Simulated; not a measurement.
# CH4OSn: one molecule under many settings, part 2 of 2

Gaussian basis; the settings change from run to run. Earlier steps stand in the parts before.

## Step 9: PBE-QIDH/ANO-RCC-VTZP

Options: relativity set to scalar.

Contents of in.yaml:

```yaml
crystal:
  periodic: [false, false, false]
  atoms:
    - {symbol: C, position_ang: [-0.802858, -0.539232, -0.580169]}
    - {symbol: O, position_ang: [-0.283372, -1.078862, 0.483060]}
    - {symbol: Sn, position_ang: [0.735567, 0.862722, 0.191614]}
    - {symbol: H, position_ang: [-0.513466, -0.903074, -1.574345]}
    - {symbol: H, position_ang: [-1.795087, -0.073211, -0.526933]}
    - {symbol: H, position_ang: [0.399232, 1.454107, 1.765834]}
    - {symbol: H, position_ang: [2.321283, 0.209651, 0.195240]}
basis:
  gaussian: {orbitals: ANO-RCC-VTZP}
hamiltonian: {xc: {name: PBE-QIDH}, pseudopotentials: {relativity: scalar}}
output: {forces: true}
```

Started as:

```console
$ dft run in.yaml --threads 2 --pin off --events-out ev --progress --plain --max-ram 4352MiB
```

The log of the run:

```text
Functional definition: PBE-QIDH
  name "PBE-QIDH"
  cite "Brémond, Sancho-García, Pérez-Jiménez & Adamo, J. Chem. Phys. 141, 031101 (2014) doi:10.1063/1.4890314"
  cite "Perdew, Burke & Ernzerhof, Phys. Rev. Lett. 77, 3865 (1996) doi:10.1103/PhysRevLett.77.3865"
  parameter a = 3^(-1/3)
  parameter c = 1/3
  exchange = (1 - a)*pbe_x + a*exact_x
  correlation = (1 - c)*pbe_c + c*(mp2_os + mp2_ss)
1225 factors; integrals over basis functions are off by at most 8.2e-4 eV
mean field evaluation 1: about -171177.6100 eV, gradient 4.9e1 eV
mean field evaluation 2: about -171177.7166 eV, gradient 4.9e1 eV
mean field evaluation 4: about -171183.3934 eV, gradient 6.2e0 eV
mean field evaluation 8: about -171183.5135 eV, gradient 1.3e0 eV
mean field evaluation 16: about -171183.5187 eV, gradient 1.3e-3 eV
mean field -171183.51866347 eV, -6290.8782785260 hartree, gradient 9.6e-6 eV, S^2 0.000000; 0 other end points of the search recorded, 0 dependent functions left out; unrestricted orbitals would lower it
20 core orbitals not correlated: weight in the atoms' cores, before any rotation towards them, 1.000 or more for the frozen orbitals, at most 0.000 for the correlated occupied ones
reference -171183.51868737 eV, -6290.8782794045 hartree; 14, 14 occupied and 150, 150 virtual orbitals, 1225 factors
second order -29.09586487 eV of doubles, -0.00000000 eV of singles
the calculation of the forces begins
Total energy: -171193.21730900 eV, -6291.2346971752 hartree
Relativity: scalar
Atom 0 at    -0.802858    -0.539232    -0.580169 Å, force    -0.001212     0.162561    -0.129737 eV/Å
Atom 1 at    -0.283372    -1.078862     0.483060 Å, force     0.028927     0.104785    -0.047754 eV/Å
Atom 2 at     0.735567     0.862722     0.191614 Å, force    -0.017709    -0.250788     0.177088 eV/Å
Atom 3 at    -0.513466    -0.903074    -1.574345 Å, force    -0.042313     0.063543     0.220092 eV/Å
Atom 4 at    -1.795087    -0.073211    -0.526933 Å, force     0.210138    -0.099934     0.013728 eV/Å
Atom 5 at     0.399232     1.454107     1.765834 Å, force     0.039600    -0.073293    -0.221727 eV/Å
Atom 6 at     2.321283     0.209651     0.195240 Å, force    -0.217431     0.093125    -0.011690 eV/Å
Dipole moment:    -0.067071     0.324943    -0.339533 e Å
```

Run time: 36 s. Hardware: 2 threads of Arm Neoverse V1, shared host; peak memory 0.68 GiB.

Largest force 0.308 eV/Å, dipole 2.28 D.

## Step 10: CCSD/STO-3G

Options: atoms shaken by 0.08 Å.

Contents of in.yaml:

```yaml
crystal:
  periodic: [false, false, false]
  atoms:
    - {symbol: C, position_ang: [-0.732553, -0.292595, -0.552827]}
    - {symbol: O, position_ang: [-0.306280, -1.020137, 0.597770]}
    - {symbol: Sn, position_ang: [0.823639, 0.901635, 0.212188]}
    - {symbol: H, position_ang: [-0.380690, -0.983936, -1.603477]}
    - {symbol: H, position_ang: [-1.764795, 0.001325, -0.486868]}
    - {symbol: H, position_ang: [0.485240, 1.397981, 1.809119]}
    - {symbol: H, position_ang: [2.261760, 0.282328, 0.172127]}
basis:
  gaussian: {orbitals: STO-3G}
hamiltonian: {xc: {name: HF}}
correlation: {method: ccsd}
```

The command is unchanged.

The log of the run:

```text
Functional definition: HF
  name "HF"
  cite "Fock, Z. Phys. 61, 126 (1930) doi:10.1007/BF01340294"
  parent pbe
  exchange = exact_x
  correlation = 0
565 factors; integrals over basis functions are off by at most 3.6e-5 eV
mean field evaluation 1: about -165352.3017 eV, gradient 3.2e1 eV
mean field evaluation 2: about -165352.3586 eV, gradient 3.2e1 eV
mean field evaluation 4: about -165356.5707 eV, gradient 2.3e0 eV
mean field evaluation 8: about -165356.6066 eV, gradient 8.0e-2 eV
mean field evaluation 16: about -165356.5485 eV, gradient 7.9e-1 eV
mean field -165356.60668927 eV, -6076.7432130971 hartree, gradient 1.9e-6 eV, S^2 0.000000; 0 other end points of the search recorded, 0 dependent functions left out; unrestricted orbitals would lower it
unrestricted determinant -165357.68468576 eV, -6076.7828287375 hartree, S^2 0.7830
20 core orbitals not correlated: weight in the atoms' cores, before any rotation towards them, 1.000 or more for the frozen orbitals, at most 0.000 for the correlated occupied ones
reference -165356.60668927 eV, -6076.7432130971 hartree; 14, 14 occupied and 7, 7 virtual orbitals, 565 factors
second order -4.73639184 eV of doubles, -0.00000000 eV of singles
cycle   1  -5.35610667 eV  change   -7.5e-1 eV  update   1.2e-1
cycle   2  -5.76579623 eV  change   -4.1e-1 eV  update   5.0e-2
cycle   3  -5.97015392 eV  change   -2.0e-1 eV  update   2.7e-2
cycle   4  -5.99135657 eV  change   -2.1e-2 eV  update   8.5e-3
cycle   5  -5.98972074 eV  change    1.6e-3 eV  update   2.2e-3
cycle   6  -5.98800279 eV  change    1.7e-3 eV  update   7.4e-4
cycle   7  -5.98771561 eV  change    2.9e-4 eV  update   3.0e-4
cycle   8  -5.98797609 eV  change   -2.6e-4 eV  update   1.0e-4
cycle   9  -5.98801375 eV  change   -3.8e-5 eV  update   4.5e-5
cycle  10  -5.98797768 eV  change    3.6e-5 eV  update   3.0e-5
cycle  11  -5.98799459 eV  change   -1.7e-5 eV  update   2.0e-5
WARN: these amplitudes may be one of several solutions (largest doubles amplitude 0.28, level shift 0.57 eV)
Total energy: -165362.59468386 eV, -6076.9632678395 hartree
```

Wall time 0.75 s (2 threads of Arm Neoverse V1, shared host).

T1 0.016. The log holds a warning on this run.

## Step 11: The runs in one table

| level | charge | multiplicity | geometry | functions | energy (eV) | time |
| --- | --- | --- | --- | --- | --- | --- |
| B3LYP/def2-SVPD | 0 | 1 | relaxed | 107 | -8978.514 | 3.8 s |
| r2SCANh/def2-SVPD | 0 | 1 | relaxed | 107 | -8976.398 | 4 s |
| LC-wPBE/x2c-TZVPPall | 0 | 1 | shaken | 178 | -171211.158 | 3.7 s |
| revPBE/ANO-RCC-VTZP | 0 | 1 | relaxed | 184 | -171216.994 | 7.5 s |
| wB97X/def2-TZVP | 0 | 1 | shaken | 136 | -8974.672 | 6.5 s |
| PBEsol/STO-3G | 0 | 1 | shaken, point charge | 41 | -165321.320 | 0.7 s |
| wB97X-V/def2-SVPD | 0 | 1 | shaken | 107 | -8967.802 | 8.5 s |
| PBE-QIDH/ANO-RCC-VTZP | 0 | 1 | relaxed | 184 | -171193.217 | 36 s |
| CCSD/STO-3G | 0 | 1 | shaken | 41 | -165362.595 | 0.75 s |

## Step 12: Outcome

This closing draws on all 2 parts.

```
                                         quantity                        value
                                             runs                            9
                                         quickest         PBEsol/STO-3G, 0.7 s
                                          slowest  PBE-QIDH/ANO-RCC-VTZP, 36 s
spread of total energies, same state and geometry                  162240.6 eV
                  dipole, same state and geometry               2.10 to 2.34 D
```

Run time spans a factor of 51, from PBEsol/STO-3G to PBE-QIDH/ANO-RCC-VTZP. The jobs differ in tasks and options as well as level. The totals spread over 162241 eV; they can't be compared across methods or bases. Some of these runs are scalar-relativistic and others not, which shifts the totals of all-electron atoms past neon by eV; core potentials, where a basis has them, take the core out of the total altogether. At the PBE0-D4/def2-TZVP geometry and in the same state, runs without warnings or point charges leave forces up to 1.27 eV/Å (revPBE/ANO-RCC-VTZP), against 40.4 eV/Å where the atoms were moved. At that geometry and state the dipole changes by 12 % between the lowest and highest value.
